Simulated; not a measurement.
# interstitial F in SrAl4: molecular dynamics, part 3 of 3

Purpose: to see whether the interstitial stays in its void or moves on. The start is relaxed first. Runs: 100 steps of 3 fs under a Nosé-Hoover thermostat at 600 K; 150 steps of 2 fs under a Langevin thermostat at 840 K. The host cell (I4/mmm) has 20 atoms; the extra atom is the last.

DFT LDA, plane waves, PAW, scalar-relativistic, no spin polarisation. Earlier steps stand in the parts before.

### Step 11. Positions and forces

The COD cell was measured well above room temperature, so it is larger than a cold one.

Extended XYZ, with forces in eV/Å:

```xyz
21
Lattice="0.000 0.000 -11.206 -4.489 4.489 0.000 4.489 4.489 -11.206" Properties=species:S:1:pos:R:3:forces:R:3 pbc="T T T" time_fs=60.0 T=621 dE=1.0459
Sr   -2.322    2.270   -5.467    0.059   -0.175    0.400
Al   -2.319    4.330   -2.669    0.372    0.142    0.009
Al   -0.072    2.224   -2.820   -0.065    1.117    1.539
Al   -2.557    1.928   -1.493    1.036    0.281   -0.087
Al   -2.347    2.130  -10.094   -0.033    0.524    0.441
Sr    0.008    4.579  -11.272   -0.443   -0.733    0.175
Al    0.291    6.537   -8.309   -0.715   -0.069    0.361
Al    2.255    4.527   -8.178    0.086    0.533   -0.759
Al    0.298    3.911   -6.708   -0.482    1.064    0.062
Al    0.059    4.418  -15.317   -0.570    0.680   -0.344
Sr   -0.078    0.130    0.243    0.018   -0.502   -0.144
Al   -0.526    2.100   -8.268    0.110    0.283   -0.754
Al   -1.965    4.696   -8.561    0.547   -0.863   -0.186
Al   -0.059   -0.010   -6.773    0.241   -0.353    0.253
Al   -0.045    0.219   -4.059   -0.112   -1.645   -1.008
Sr    2.619    2.210   -5.515   -0.056    0.057    0.383
Al    2.124    4.037  -13.960    0.339    0.670    0.232
Al   -0.344    6.896  -13.771    0.869   -0.311   -1.024
Al    2.221    2.096  -12.287   -1.188   -0.195    0.545
Al    1.859    2.442   -9.624    0.338   -0.039   -0.278
F    -2.631    4.900   -6.855   -0.351   -0.467    0.182
21
Lattice="0.000 0.000 -11.206 -4.489 4.489 0.000 4.489 4.489 -11.206" Properties=species:S:1:pos:R:3:forces:R:3 pbc="T T T" time_fs=120.0 T=823 dE=1.0052
Sr   -2.499    2.540   -5.355    0.586   -0.506   -0.237
Al   -2.170    4.477   -2.891    0.333    0.124    0.884
Al    0.169    2.264   -2.622   -0.383    0.514    0.006
Al   -2.294    1.978   -1.358    0.465    0.767   -0.388
Al   -2.598    2.433  -10.038    0.992   -0.528    0.842
Sr   -0.076    4.727  -11.363    0.241   -1.378    0.441
Al   -0.025    6.474   -8.310   -0.095    0.677    0.228
Al    2.311    4.604   -8.465   -0.728    0.773    0.380
Al    0.127    4.266   -6.779    1.123    0.024   -0.426
Al    0.309    4.527  -15.480   -0.692   -0.015    1.049
Sr   -0.081   -0.035    0.443   -0.625    0.765   -0.616
Al   -0.541    2.239   -8.397    0.355    0.149   -0.105
Al   -1.791    4.612   -8.492   -0.982   -0.276   -0.231
Al   -0.348    0.246   -6.718    0.684   -0.613    0.348
Al   -0.077    0.161   -4.016   -0.074   -0.180   -0.533
Sr    2.549    2.142   -5.474   -0.445    0.290    0.043
Al    2.304    4.145  -13.799   -0.432    0.333    0.134
Al   -0.188    6.954  -13.566    0.516   -0.277   -1.284
Al    2.209    2.057  -12.182   -0.749    0.201   -0.272
Al    1.852    2.473   -9.633    0.188   -0.939   -0.065
F    -2.775    4.648   -6.813   -0.276    0.094   -0.199
21
Lattice="0.000 0.000 -11.206 -4.489 4.489 0.000 4.489 4.489 -11.206" Properties=species:S:1:pos:R:3:forces:R:3 pbc="T T T" time_fs=180.0 T=635 dE=1.1585
Sr   -2.473    2.662   -5.326    0.406   -0.813   -0.075
Al   -2.175    4.488   -2.689   -0.001    0.534    0.071
Al    0.290    2.448   -2.738   -0.555   -0.649    0.647
Al   -2.487    2.193   -1.536    0.673   -0.034    0.388
Al   -2.576    2.453  -10.140   -0.253   -0.177    0.697
Sr   -0.075    4.433  -11.334   -0.021    0.097    0.355
Al   -0.137    6.737   -8.086    0.158    0.048   -0.230
Al    1.867    4.764   -8.546    0.488    0.577    0.111
Al    0.176    4.120   -6.757    0.106    0.316    0.525
Al    0.343    4.635  -15.122   -1.336    0.306   -1.503
Sr   -0.223    0.036    0.300   -0.256    0.268   -0.274
Al   -0.628    2.134   -8.580    0.332    0.524    0.851
Al   -1.938    4.688   -8.154   -0.007   -0.500   -1.044
Al   -0.415    0.310   -6.626   -0.568   -0.548   -0.651
Al   -0.120    0.209   -4.042    0.789    0.009   -0.170
Sr    2.468    2.091   -5.297    0.103    0.976    0.105
Al    2.414    4.365  -13.894   -0.198   -0.541    1.537
Al   -0.337    6.733  -13.743   -0.193    0.582   -0.312
Al    2.151    2.195  -12.082   -0.142   -0.172   -0.506
Al    1.881    2.383   -9.477    0.211   -0.317   -0.173
F    -3.018    4.924   -6.613    0.265   -0.488   -0.347
21
Lattice="0.000 0.000 -11.206 -4.489 4.489 0.000 4.489 4.489 -11.206" Properties=species:S:1:pos:R:3:forces:R:3 pbc="T T T" time_fs=240.0 T=857 dE=1.3268
Sr   -2.615    2.539   -5.354    1.112   -1.116   -0.101
Al   -2.094    4.312   -2.840    0.246    0.769    0.465
Al    0.214    2.540   -2.640   -0.680   -0.630   -0.008
Al   -2.120    2.340   -1.275   -0.200   -0.436    0.125
Al   -2.450    2.347   -9.987   -0.110    0.462   -0.325
Sr   -0.069    4.415  -11.289    0.300    0.433    0.770
Al   -0.055    6.543   -7.984   -0.587    0.841   -0.709
Al    2.045    5.057   -8.423    0.923   -1.342    0.229
Al    0.313    4.252   -6.865   -0.238    0.141    1.430
Al    0.383    4.592  -15.234   -0.674    0.274   -0.792
Sr   -0.122   -0.066    0.222   -0.022    0.403    0.307
Al   -0.401    2.360   -8.333    0.148   -1.092   -0.143
Al   -2.163    4.231   -8.339   -0.105    1.228    0.324
Al   -0.379    0.131   -6.609    0.001   -0.198   -0.327
Al    0.037    0.257   -3.944   -0.965   -0.165    0.267
Sr    2.481    2.113   -5.115   -0.195    0.403   -0.297
Al    2.338    4.484  -13.518    0.251   -0.352   -0.746
Al    0.077    6.832  -13.757   -0.362    0.137   -0.071
Al    2.182    2.099  -12.381    0.676   -0.294    0.752
Al    2.016    2.399   -9.452    0.266   -0.109   -0.159
F    -2.850    4.605   -6.352    0.215    0.642   -0.990
21
Lattice="0.000 0.000 -11.206 -4.489 4.489 0.000 4.489 4.489 -11.206" Properties=species:S:1:pos:R:3:forces:R:3 pbc="T T T" time_fs=300.0 T=881 dE=1.5237
Sr   -2.590    2.365   -5.312    1.212    0.755   -0.387
Al   -2.027    4.335   -2.537   -0.218    0.019   -0.950
Al    0.194    2.414   -2.722   -0.352    0.094    0.723
Al   -2.321    2.133   -1.268    0.275    0.115    0.762
Al   -2.520    2.402   -9.734   -0.469   -0.908   -0.980
Sr   -0.176    4.428  -11.107    0.858   -0.100    0.279
Al   -0.366    6.694   -8.150    1.339   -0.601    0.432
Al    2.425    4.686   -8.489   -1.107   -0.093    0.273
Al    0.506    4.406   -6.611   -0.419   -0.468   -1.304
Al    0.387    4.605  -15.299   -0.472   -0.295    0.978
Sr   -0.077    0.028    0.254   -0.055   -0.105   -0.415
Al   -0.316    1.971   -8.478    0.724    1.407    0.727
Al   -2.272    4.530   -8.599    0.757    0.663    0.635
Al   -0.362   -0.065   -6.700    0.265    0.252    0.348
Al   -0.304    0.346   -4.159    0.936   -0.613    0.136
Sr    2.630    2.040   -5.161   -1.065    0.169   -0.327
Al    2.495    4.347  -13.561   -0.825   -0.546   -0.293
Al    0.008    6.985  -13.841   -0.110   -0.063    0.024
Al    2.298    1.966  -12.312   -0.228    0.818    0.283
Al    2.116    2.421   -9.505   -1.125   -0.397   -1.673
F    -2.872    4.541   -6.905    0.077   -0.103    0.731
```

Reading of run 2. Against a set 840 K the second half averages 836 K with a spread of 146 K (in equilibrium 21 atoms would scatter by about 150 K, over a far longer run). The farthest move is 0.60 Å, against a mean nearest distance of 2.5 Å at the start: no atom has changed site so far. The interstitial F21 strays up to 0.53 Å from where this run began and ends 0.43 Å from it (the host's drift taken out), so it has kept its site.

### Step 12. Outcome

This closing draws on all 3 parts.

```
                                     quantity                                    value
                      relaxation of the start                 10 moves, 2.059 eV lower
                                run 1: length                        100 steps of 3 fs
      run 1: temperature, first and last step                            600 and 417 K
              run 1: temperature, second half            mean 400 K, from 306 to 473 K
         run 1: potential energy, second half  +44 meV/atom from this run's first step
run 1: largest change of the conserved energy                            0.22 meV/atom
 run 1: mean square displacement, second half           F 0.071, Al 0.038, Sr 0.024 Å²
                                run 2: length                        150 steps of 2 fs
      run 2: temperature, first and last step                            800 and 881 K
              run 2: temperature, second half           mean 836 K, from 543 to 1091 K
         run 2: potential energy, second half  +61 meV/atom from this run's first step
 run 2: mean square displacement, second half           F 0.134, Al 0.118, Sr 0.059 Å²
```

What this shows: Mean temperatures of the second halves: 400 K, 836 K. In the last run: the interstitial F21 strays up to 0.53 Å from where this run began and ends 0.43 Å from it (the host's drift taken out), so it has kept its site. Averages from a run of 300 fs with 21 atoms are rough. The cell holds an odd number of electrons and spin is off, so an unpaired electron is smeared over both spins. The settings are cheap ones for dynamics (low accuracy level or one k-point).

Wall times with 21 atoms in the input: LDA relaxation, 2.9 min; LDA dynamics run (2 runs), 14 to 27 min each. They ran on one thread of Arm Neoverse V1. Launch command: `dft run input.yaml --threads 1 --pin off --max-ram 3072MiB --backend cpu --events-out ev --progress --plain --runs-dir out`. Each time covers all that its run computed. The machines were shared, and the program was a development build.
